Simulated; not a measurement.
# Sr2SeS (R-3m): how far a G0W0 gap depends on its settings, part 2 of 2

unnamed code, plane waves.

**5. Starting from HSE06**

File input.yaml:

```yaml
crystal:
  lattice:
    - [2.1765760012, 1.2566467402, 7.1152289502]
    - [-2.1765760012, 1.2566467402, 7.1152289502]
    - [0.0, -2.5132934803, 7.1152289502]
  atoms:
    - { symbol: Sr, position: [0.2472721958, 0.2472721958, 0.2472721958] }
    - { symbol: Sr, position: [0.7527278042, 0.7527278042, 0.7527278042] }
    - { symbol: Se, position: [0.0, 0.0, 0.0] }
    - { symbol: S, position: [0.5, 0.5, 0.5] }
kpoints:
  mp_grid: { grid: [4, 4, 4] }
hamiltonian:
  xc: hse06
scf:
  occupations: { method: fixed }
gw:
  n_empty_bands: 439
  ecut_chi: 140
  qp_bands: [v2, c2]
  qp_kpoints: band_edges
  screening: { model: contour_deformation }
```

Run with:

```console
$ dft run input.yaml --threads 2 --pin off --max-ram 3686MiB --backend cpu --events-out ev --progress --plain --runs-dir out
```

Log:

```text
Warning: RAYON_NUM_THREADS=2 ignored (pool sized by the plan → 2); use --threads N
Engine: dft, aarch64-unknown-linux-gnu
Pseudopotentials: kind: paw
Pseudopotential: Sr, paw, valence charge 10, recommended cutoff 420 eV (normal), Sr.paw
Pseudopotential: Se, paw, valence charge 16, recommended cutoff 420 eV (normal), Se.paw
Pseudopotential: S, paw, valence charge 6, recommended cutoff 420 eV (normal), S.paw
Functional definition: HSE06
  parameter a = 0.25
  parameter omega = 0.11/bohr
  exchange = pbe_x - a*pbe_x_sr(omega) + a*exact_x_sr(omega)
  correlation = pbe_c
davidson cushion auto → on  (no smearing: the cushion is to keep the highest requested band from converging to the state above it; pin scf.eigensolver.cushion to override)
Crystal: 4 atoms, lattice volume = 116.769 Å³
Basis set: ecut = 420 eV, 2297 PW (Γ)
Bands: 26, of which v1, the nominal top of the filled ones, is band 21 counted from 1 (20 counted from 0)
Symmetry: 12 space group operations
Space group: R-3m (ITA 166), of the structure as read, at distance tolerance 4.9e-5 Å
k-points: 13 of 64
Non-local potential: Sr, projectors of the file, l = 0: 3, l = 1: 2, l = 2: 2
Non-local potential: Se, projectors of the file, l = 0: 2, l = 1: 2, l = 2: 3, l = 3: 1
Non-local potential: S, projectors of the file, l = 0: 2, l = 1: 2, l = 2: 2
PAW form: soft (Blöchl's): semilocal exchange-correlation on the pseudo side does not see the compensation charge
PAW frozen core: Sr, regenerated for the run's functional, and the local potential with it (the file was generated under x = pbe(κ = 0.804, μ = 0.2195149727645171), c = pbe(β = 0.06672455060314922))
PAW frozen core: Se, regenerated for the run's functional, and the local potential with it (the file was generated under x = pbe(κ = 0.804, μ = 0.2195149727645171), c = pbe(β = 0.06672455060314922))
PAW frozen core: S, regenerated for the run's functional, and the local potential with it (the file was generated under x = pbe(κ = 0.804, μ = 0.2195149727645171), c = pbe(β = 0.06672455060314922))
PAW one-centre angular grid: Sr, 110 points (default); XC on 64 Gauss nodes
PAW one-centre angular grid: Se, 590 points (default); XC on 64 Gauss nodes
PAW one-centre angular grid: S, 110 points (default); XC on 64 Gauss nodes
Initial density: superposition of atomic densities (neutral atoms: chi_scale 0, normalization atom), corrected by the library's trained network
Initial wavefunctions: pseudopotential atomic-orbital guess
Functional: x = pbe(κ = 0.804, μ = 0.2195149727645171), c = pbe(β = 0.06672455060314922), warm-up for x = pbe(κ = 0.804, μ = 0.2195149727645171) + 0.25 (exact − pbe) at short range (hse, ω = 0.20786987370883472 Å⁻¹), c = pbe(β = 0.06672455060314922); HSE06 as pw.x's `hse` composes it (authors' and Libxc's form: `xc: wpbeh`)
SCF iter   1: F=—  HF=-13468.023642 eV  |F-HF|=—  |Δ(HF+E_count)|=         —  Δρ=1.09e-3  dr2=1.93e-3  ethr=1.77e-3  ⟨swp⟩=12.8  Hψ=1726  notcnv=0
preconditioner: auto → none  [insulator: Δε(μ)=2.282 eV  Ē_g=13.770 eV  n_scr=28 (ndim 8)  ℏωp=18.2 eV  f_vac=0.000]
SCF iter   2: F=-13468.024705 eV  HF=-13468.024868 eV  |F-HF|=1.64e-4  |Δ(HF+E_count)|=   1.23e-3  Δρ=4.98e-4  dr2=2.79e-4  ethr=4.59e-6  ⟨swp⟩=7.8  Hψ=1397  notcnv=0  defer=5
SCF 1 stopped early in 2 iterations: F = -13468.024705 eV  dr2 = 2.79e-4
Initial density: handed on by an earlier stage of this run
Initial wavefunctions: those handed on with the density
Functional: x = pbe(κ = 0.804, μ = 0.2195149727645171) + 0.25 (exact − pbe) at short range (hse, ω = 0.20786987370883472 Å⁻¹), c = pbe(β = 0.06672455060314922); HSE06 as pw.x's `hse` composes it (authors' and Libxc's form: `xc: wpbeh`)
Exchange kernel: α = 0.2500, screened, ω = 0.2079 Å⁻¹, Wigner–Seitz truncation, v(0) = 1041.2540 eV·Å³, q-mesh 4×4×4, nearest image of the exchange supercell L = 17.41 Å, pair-density grid 30×30×30, without the augmentation charges, whose exchange is taken in its separable form by FFT convolution over the k-point mesh (sized by the pseudopotential files, 27×27×48 at the most), smooth part of the exact exchange by density-matrix convolution
Frozen-core exchange: fock
SCF iter   1: F=—  HF=-13475.716558 eV  |F-HF|=—  |Δ(HF+E_count)|=         —  Δρ=2.73e-3  dr2=1.44e-2  ethr=6.65e-6  ⟨swp⟩=6.9  Hψ=1563  notcnv=0
preconditioner: auto → none  [insulator: Δε(μ)=3.238 eV  Ē_g=15.461 eV  n_scr=28 (ndim 8)  ℏωp=18.2 eV  f_vac=0.000]
SCF iter   2: F=—  HF=-13475.707549 eV  |F-HF|=—  |Δ(HF+E_count)|=   9.01e-3  Δρ=1.54e-3  dr2=2.08e-3  ethr=6.65e-6  ⟨swp⟩=4.0  Hψ=1231  notcnv=0
SCF iter   3: F=—  HF=-13475.715403 eV  |F-HF|=—  |Δ(HF+E_count)|=   7.85e-3  Δρ=8.52e-4  dr2=6.45e-4  ethr=3.62e-6  ⟨swp⟩=4.2  Hψ=1082  notcnv=0  defer=1
SCF iter   4: F=—  HF=-13475.715250 eV  |F-HF|=—  |Δ(HF+E_count)|=   1.52e-4  Δρ=3.47e-4  dr2=9.75e-5  ethr=1.50e-6  ⟨swp⟩=3.1  Hψ=819  notcnv=0
iter 5 solved again at ethr=5.74e-9 eV; its pass at ethr=1.98e-7 eV (dr2=2.41e-6 eV) is discarded
SCF iter   5: F=—  HF=-13475.715245 eV  |F-HF|=—  |Δ(HF+E_count)|=   5.63e-6  Δρ=3.45e-5  dr2=2.05e-5  ethr=5.74e-9  ⟨swp⟩=3.5  Hψ=1744  notcnv=0  defer=1
SCF iter   6: F=—  HF=-13475.715432 eV  |F-HF|=—  |Δ(HF+E_count)|=   1.88e-4  Δρ=8.54e-5  dr2=1.77e-5  ethr=5.74e-9  ⟨swp⟩=5.6  Hψ=1379  notcnv=0  defer=2
SCF iter   7: F=-13475.715426 eV  HF=-13475.715426 eV  |F-HF|=3.24e-7  |Δ(HF+E_count)|=   6.19e-6  Δρ=1.60e-5  dr2=6.84e-7  ethr=5.74e-9  ⟨swp⟩=4.3  Hψ=1065  notcnv=0
SCF 2 stopped early in 7 iterations: F = -13475.715426 eV  dr2 = 6.84e-7
hybrid outer 1: dexx = +9.523e-3 eV, tail = 4.48e-5 eV
Exchange kernel: α = 0.2500, screened, ω = 0.2079 Å⁻¹, Wigner–Seitz truncation, v(0) = 1041.2540 eV·Å³, q-mesh 4×4×4, nearest image of the exchange supercell L = 17.41 Å, pair-density grid 30×30×30, without the augmentation charges, whose exchange is taken in its separable form by FFT convolution over the k-point mesh (sized by the pseudopotential files, 27×27×48 at the most), smooth part of the exact exchange by density-matrix convolution
Frozen-core exchange: fock
SCF iter   1: F=—  HF=-13475.715560 eV  |F-HF|=—  |Δ(HF+E_count)|=         —  Δρ=2.69e-5  dr2=4.48e-7  ethr=5.33e-7  ⟨swp⟩=3.5  Hψ=786  notcnv=0
preconditioner: auto → none  [insulator: Δε(μ)=3.195 eV  Ē_g=15.479 eV  n_scr=28 (ndim 8)  ℏωp=18.2 eV  f_vac=0.001]
SCF iter   2: F=—  HF=-13475.715560 eV  |F-HF|=—  |Δ(HF+E_count)|=   1.61e-7  Δρ=1.26e-5  dr2=1.07e-7  ethr=9.79e-10  ⟨swp⟩=5.2  Hψ=1253  notcnv=0
SCF iter   3: F=-13475.715560 eV  HF=-13475.715560 eV  |F-HF|=1.30e-9  |Δ(HF+E_count)|=   1.58e-8  Δρ=6.31e-6  dr2=4.01e-8  ethr=1.67e-10  ⟨swp⟩=3.2  Hψ=864  notcnv=0
SCF 3 converged in 3 iterations: F = -13475.715560 eV  dr2 = 4.01e-8
hybrid outer 2: dexx = +2.885e-7 eV, tail = 1.04e-7 eV, Δε = 2.24e-3 eV (about 2.01e-4 eV left of the loop's levels)
NSCF: frozen V_eff on 13 k-points
Exchange-term sweep: 0 of 13 (spin, k) points
Exchange-term sweep: 1 of 13 (spin, k) points
Exchange-term sweep: 2 of 13 (spin, k) points
Exchange-term sweep: 3 of 13 (spin, k) points
Exchange-term sweep: 4 of 13 (spin, k) points
Exchange-term sweep: 5 of 13 (spin, k) points
Exchange-term sweep: 6 of 13 (spin, k) points
Exchange-term sweep: 7 of 13 (spin, k) points
Exchange-term sweep: 8 of 13 (spin, k) points
Exchange-term sweep: 9 of 13 (spin, k) points
Exchange-term sweep: 10 of 13 (spin, k) points
Exchange-term sweep: 11 of 13 (spin, k) points
Exchange-term sweep: 12 of 13 (spin, k) points
Exchange-term sweep: 13 of 13 (spin, k) points
G₀W₀ screening: q 1/13
G₀W₀ screening: q 2/13 (q-point 5)
G₀W₀ screening: q 3/13 (q-point 2)
G₀W₀ screening: q 4/13
G₀W₀ screening: q 5/13 (q-point 6)
G₀W₀ screening: q 6/13 (q-point 9)
G₀W₀ screening: q 7/13 (q-point 10)
G₀W₀ screening: q 8/13 (q-point 11)
G₀W₀ screening: q 9/13 (q-point 12)
```

Wall time 26 min (2 threads of Arm Neoverse V1, shared host).

The run was cut off at its time limit, and its values are not used.

**6. Starting from LDA**

input.yaml, as its differences from that of step 5:

```diff
@@ -13,3 +13,3 @@
 hamiltonian:
-  xc: hse06
+  xc: lda
 scf:
```

Run with:

```console
$ dft run input.yaml --threads 2 --pin off --max-ram 3686MiB --backend cpu --events-out ev --progress --plain --runs-dir out
```

Log:

```text
Warning: RAYON_NUM_THREADS=2 ignored (pool sized by the plan → 2); use --threads N
[... 5 set-up lines as earlier in the session ...]
Functional definition: SPW92
  exchange = slater_x
  correlation = pw_c
Crystal: 4 atoms, lattice volume = 116.769 Å³
Basis set: ecut = 420 eV, 2297 PW (Γ)
Bands: 26, of which v1, the nominal top of the filled ones, is band 21 counted from 1 (20 counted from 0)
[... 2 set-up lines as earlier in the session ...]
k-points: 13 of 64
[... 12 set-up lines as earlier in the session ...]
Functional: x = slater, c = lda
SCF iter   1: F=—  HF=-13150.069502 eV  |F-HF|=—  |Δ(HF+E_count)|=         —  Δρ=5.12e-3  dr2=3.14e-2  ethr=1.77e-3  ⟨swp⟩=6.3  Hψ=1513  notcnv=0  defer=29
preconditioner: auto → Resta (q_TF=auto, 2.301 Å⁻¹)  ε∞=2.8  [insulator: Δε(μ)=2.056 eV  Ē_g=13.576 eV  n_scr=28 (ndim 8)  ℏωp=18.2 eV  f_vac=0.000  ε∞_Penn≈2.8]
SCF iter   2: F=—  HF=-13150.061590 eV  |F-HF|=—  |Δ(HF+E_count)|=   7.91e-3  Δρ=2.55e-3  dr2=4.89e-3  ethr=7.49e-5  ⟨swp⟩=2.6  Hψ=559  notcnv=0  defer=38
SCF iter   3: F=—  HF=-13150.060680 eV  |F-HF|=—  |Δ(HF+E_count)|=   9.09e-4  Δρ=6.68e-4  dr2=4.16e-4  ethr=1.16e-5  ⟨swp⟩=2.2  Hψ=395  notcnv=0  defer=38
SCF iter   4: F=—  HF=-13150.060639 eV  |F-HF|=—  |Δ(HF+E_count)|=   4.10e-5  Δρ=7.43e-5  dr2=5.39e-6  ethr=9.90e-7  ⟨swp⟩=2.2  Hψ=385  notcnv=0  defer=38
SCF iter   5: F=—  HF=-13150.060643 eV  |F-HF|=—  |Δ(HF+E_count)|=   3.42e-6  Δρ=1.87e-5  dr2=2.82e-7  ethr=1.28e-8  ⟨swp⟩=2.1  Hψ=583  notcnv=0  defer=26
SCF iter   6: F=—  HF=-13150.060643 eV  |F-HF|=—  |Δ(HF+E_count)|=   1.66e-7  Δρ=6.11e-6  dr2=6.03e-8  ethr=2.38e-10  ⟨swp⟩=12.5  Hψ=1834  notcnv=0
SCF iter   7: F=-13150.060643 eV  HF=-13150.060643 eV  |F-HF|=3.71e-10  |Δ(HF+E_count)|=   3.83e-8  Δρ=1.70e-6  dr2=4.99e-9  ethr=1.44e-10  ⟨swp⟩=3.0  Hψ=926  notcnv=0
SCF 1 converged in 7 iterations: F = -13150.060643 eV  dr2 = 4.99e-9
NSCF: frozen V_eff on 13 k-points
G₀W₀ screening: q 1/13
G₀W₀ screening: q 2/13 (q-point 5)
G₀W₀ screening: q 3/13 (q-point 2)
```

Run time: 3.5 min. Hardware: 2 threads of Arm Neoverse V1, shared host.

The run was cut off at its time limit, and its values are not used.

**7. All runs side by side**

This closing draws on all 2 parts.

```
 start  potentials  frequencies  empty bands  cutoff (eV)   mesh  Kohn-Sham gap (eV)  G0W0 gap (eV)
r2SCAN         PAW         full          189           80  4×4×4                2.72           3.76
r2SCAN         PAW         full          439          140  4×4×4                2.72           3.92
```

Gaps are those on each run's own mesh. Runs that failed or were set aside have no row.

What this shows: With bands and cutoff raised together, from 189 bands at 80 eV to 439 at 140 eV, the gap moves by +0.16 eV; the steps shown don't fix a limit.
